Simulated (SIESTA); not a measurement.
## CoMo: equation of state with PBE

CoMo:

```
Mo Co
1.0
     2.69493    0.00000    0.00000
    -1.34746    2.33388    0.00000
     0.00000    0.00000    4.18362
Mo Co
1 1
Direct
  0.33333 0.66667 0.00000
  0.66667 0.33333 0.50000
```

The cell comes from a database or a generator and needn't be the stable form of this composition.

```json
{
 "Program": "SIESTA 5.4.2",
 "Task": "equation of state",
 "Functional": "PBE",
 "Potentials or basis": "PseudoDojo 0.4 standard (PBE files)",
 "Basis": "DZP (energy shift 0.003 Ry; two zetas on semicore shells)",
 "Grid cutoff": "800 Ry",
 "Energy shift": "0.003 Ry",
 "k mesh": "11 × 11 × 7",
 "Occupations": "fermi-dirac, width 0.05 eV",
 "Spin": "collinear spin, ferromagnetic start",
 "Starting moments": "[1.0, 2.0] μB"
}
```

```yaml
Equilibrium_volume: 13.37 Å³/atom
Bulk_modulus_at_fixed_shape_and_positions: 245 GPa
Pressure_derivative_of_the_bulk_modulus: "4.0 (rough: it moves with the points fitted)"
```

Energy against volume, from the lowest point:
```
volume (Å³/atom)  energy (meV/atom)
          12.367              65.28
          12.630              34.34
          12.894              13.63
          13.157               2.47
          13.420               0.00
          13.683               5.37
          13.946              17.50
```

All runs of the series together: 30 min on 1 thread of Arm Neoverse V1 (shared host).

Caveat: short orbitals over semicore shells can move pressures by several GPa; the cell was scaled at fixed shape and fractional positions, which overstates the stiffness of a crystal with free parameters, most of all of layers and chains; the basis of atomic orbitals isn't converged, which shifts pressures, moduli and gaps.
